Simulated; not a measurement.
# Te2Mo: other elements on the same sites, part 4 of 4

What happens to the structure of Te2Mo under Mo → W, Te → Se? Each swap replaces an element on all its sites; cell and atoms are relaxed again.

DFT PBE+D3(BJ), scalar-relativistic, plane waves, PAW.

## (6) The same system, input altered

input.yaml reads:

```yaml
crystal:
  lattice:
    - [3.2779310637, 0.0, 0.0]
    - [-1.6389655318, 2.838771573, 0.0]
    - [0.0, 0.0, 12.8435635395]
  atoms:
    - { symbol: Se, position: [0.3333333333, 0.6666666667, 0.1188179704] }
    - { symbol: Se, position: [0.6666666667, 0.3333333333, 0.6187260845] }
    - { symbol: Se, position: [0.6666666667, 0.3333333333, 0.8811820296] }
    - { symbol: Se, position: [0.3333333333, 0.6666666667, 0.3812739155] }
    - { symbol: W, position: [0.3333333333, 0.6666666667, 0.7499522417] }
    - { symbol: W, position: [0.6666666667, 0.3333333333, 0.2500477583] }
basis:
  ecutwfc: 420
  ecutrho_ratio: 0
kpoints:
  mp_grid: { grid: [9, 9, 2] }
hamiltonian:
  xc: pbe
  dispersion: d3bj
scf:
  occupations: { method: gaussian, width: 0.02 }
  max_iter: 50
output:
  forces: true
  eigenvalues: true
  stress: true
relax:
  adjacent_minimum: "off"
  f_tol: 0.01
  max_steps: 60
  cell: { stress_tol: 0.1 }
```

The run is started by

```sh
$ dft run input.yaml --threads 1 --pin off --max-ram 2560MiB --backend cpu --events-out ev --progress --plain --runs-dir out
```

The log of the run:

```text
Error: invalid value for `basis.ecutrho_ratio`: must be in [1, 1024]; got 0
```

It took 0.1 s on 1 thread of Intel Xeon 6975P-C (Granite Rapids), shared host; peak memory 0.083 GiB.

## (7) Reading the log

The program refused the input before any cycle. The line that matters: «invalid value for `basis.ecutrho_ratio`: must be in [1, 1024]; got 0»

In the input, basis.ecutrho_ratio is 0. The program checks this value's range before starting, and it fails the check.

Remedy: delete basis.ecutrho_ratio (the default then holds).

## (8) The gap over the whole zone (WSe2)

input.yaml reads:

```yaml
crystal:
  lattice:
    - [3.2790241104, 0.0, 0.0]
    - [-1.6395120552, 2.8397181792, 0.0]
    - [0.0, 0.0, 12.7879740007]
  atoms:
    - { symbol: Se, position: [0.3333333333, 0.6666666667, 0.1182799687] }
    - { symbol: Se, position: [0.6666666667, 0.3333333333, 0.618298806] }
    - { symbol: Se, position: [0.6666666667, 0.3333333333, 0.8817200313] }
    - { symbol: Se, position: [0.3333333333, 0.6666666667, 0.381701194] }
    - { symbol: W, position: [0.3333333333, 0.6666666667, 0.7500094116] }
    - { symbol: W, position: [0.6666666667, 0.3333333333, 0.2499905884] }
basis:
  ecutwfc: 420
kpoints:
  mp_grid: { grid: [9, 9, 2] }
  band_path: { path: [VBM, CBM], npoints: 2 }
hamiltonian:
  xc: pbe
  dispersion: d3bj
scf:
  occupations: { method: gaussian, width: 0.02 }
output:
  forces: true
  stress: true
  eigenvalues: true
checkpoint:
  read: start.run
  write: ck
  compress: false
  write_wavefunctions: false
  write_every: 100000
```

The run is started by

```sh
$ dft run input.yaml --threads 1 --pin off --max-ram 2560MiB --backend cpu --events-out ev --progress --plain --runs-dir out
```

The log of the run, shortened:

```text
[...]
SCF converged after 2 iterations
Free energy (F): -42652.011183 eV
[...]
E sigma→0 (E₀):  -42652.011183 eV
Fermi energy:    13.848103 eV
[...]
--- Forces (eV/Å), atoms counted from 1 ---
  atom   1  Se     0.00000000     0.00000000     0.00034107
  atom   2  Se     0.00000000    -0.00000000     0.00034107
  atom   3  Se    -0.00000000    -0.00000000    -0.00034107
  atom   4  Se    -0.00000000     0.00000000    -0.00034107
  atom   5  W      0.00000000     0.00000000     0.00000000
  atom   6  W     -0.00000000    -0.00000000     0.00000000
[...]
--- Stress (GPa, compression-positive) ---
       -0.001519       0.000000       0.000000
        0.000000      -0.001519       0.000000
        0.000000       0.000000      -0.000455
  P = ⅓ Tr σ = -0.0012 GPa (-0.012 kbar)
--- Band table (eV; the first three rows and the last of 24) ---
[...]
```

Run time: 20 s. Hardware: 1 thread of Intel Xeon 6975P-C (Granite Rapids), shared host; peak memory 0.47 GiB.

start.run is the saved state of the run that this one goes on from.

Valence top (0.000, 0.000, 0.000), conduction bottom (0.182, 0.180, 0.000) in fractional k; the gap is 0.870 eV.

## (9) Side by side

```csv
swap,formula,volume (Å³/atom),a (Å),b (Å),c (Å),gap (eV),space group,ΔH_f (eV/atom)
none,Te2Mo,24.18,3.497,3.497,13.702,0.59 i,P6_3/mmc (194),-0.263
"Mo → W, Te → Se",WSe2,19.85,3.279,3.279,12.788,0.87 i,P6_3/mmc (194),-0.592
```

Lengths are those of the computed cell. Gaps are Kohn-Sham gaps over the whole zone (d direct, i indirect). ΔH_f is taken against the elements in their standard states, computed with the same functional; temperature and zero-point motion are left out.

## (10) Results

What follows sums up all 4 parts.

| quantity | value |
| --- | --- |
| Mo → W, Te → Se (WSe2) | 19.85 Å³/atom, gap 0.87 eV, ΔH_f -0.59 eV/atom |
| step 6, run with ecutrho_ratio 0 (against step 5) | refused |

**Reading.** Mo → W, Te → Se changes the volume per atom by -17.9 %. Both keep a gap; it moves in WSe2, from 0.59 to 0.87 eV. WSe2 has the lowest formation energy in this structure (-0.59 eV/atom). A negative value alone does not show stability: other structures and competing compounds were not computed. Spin-orbit coupling is left out, which matters for the bands of Te, W. The log warns that the dispersion term switches its coefficients with the atoms' coordination near these geometries, so kinks or extra dips may come from it and not from the bonding. Measured lattice constant a of WSe2: 3.282 Å (quoted in “Random anion distribution in MSxSe2−x (M = Mo, W) crystals and nanosheets”, 2018, pmc:9078701). This calculation gives 3.279 Å (-0.1 %). That is the cell relaxed with PBE+D3(BJ). A measured lattice constant c of WSe2 is 12.96 Å (quoted in “Random anion distribution in MSxSe2−x (M = Mo, W) crystals and nanosheets”, 2018, pmc:9078701); the calculated 12.788 Å misses it by -1.3 %. 3 values of this kind are on record (12.95 to 12.977 Å); this one was drawn at random among those near their median, those with a stated uncertainty first. The calculation is for a static lattice.
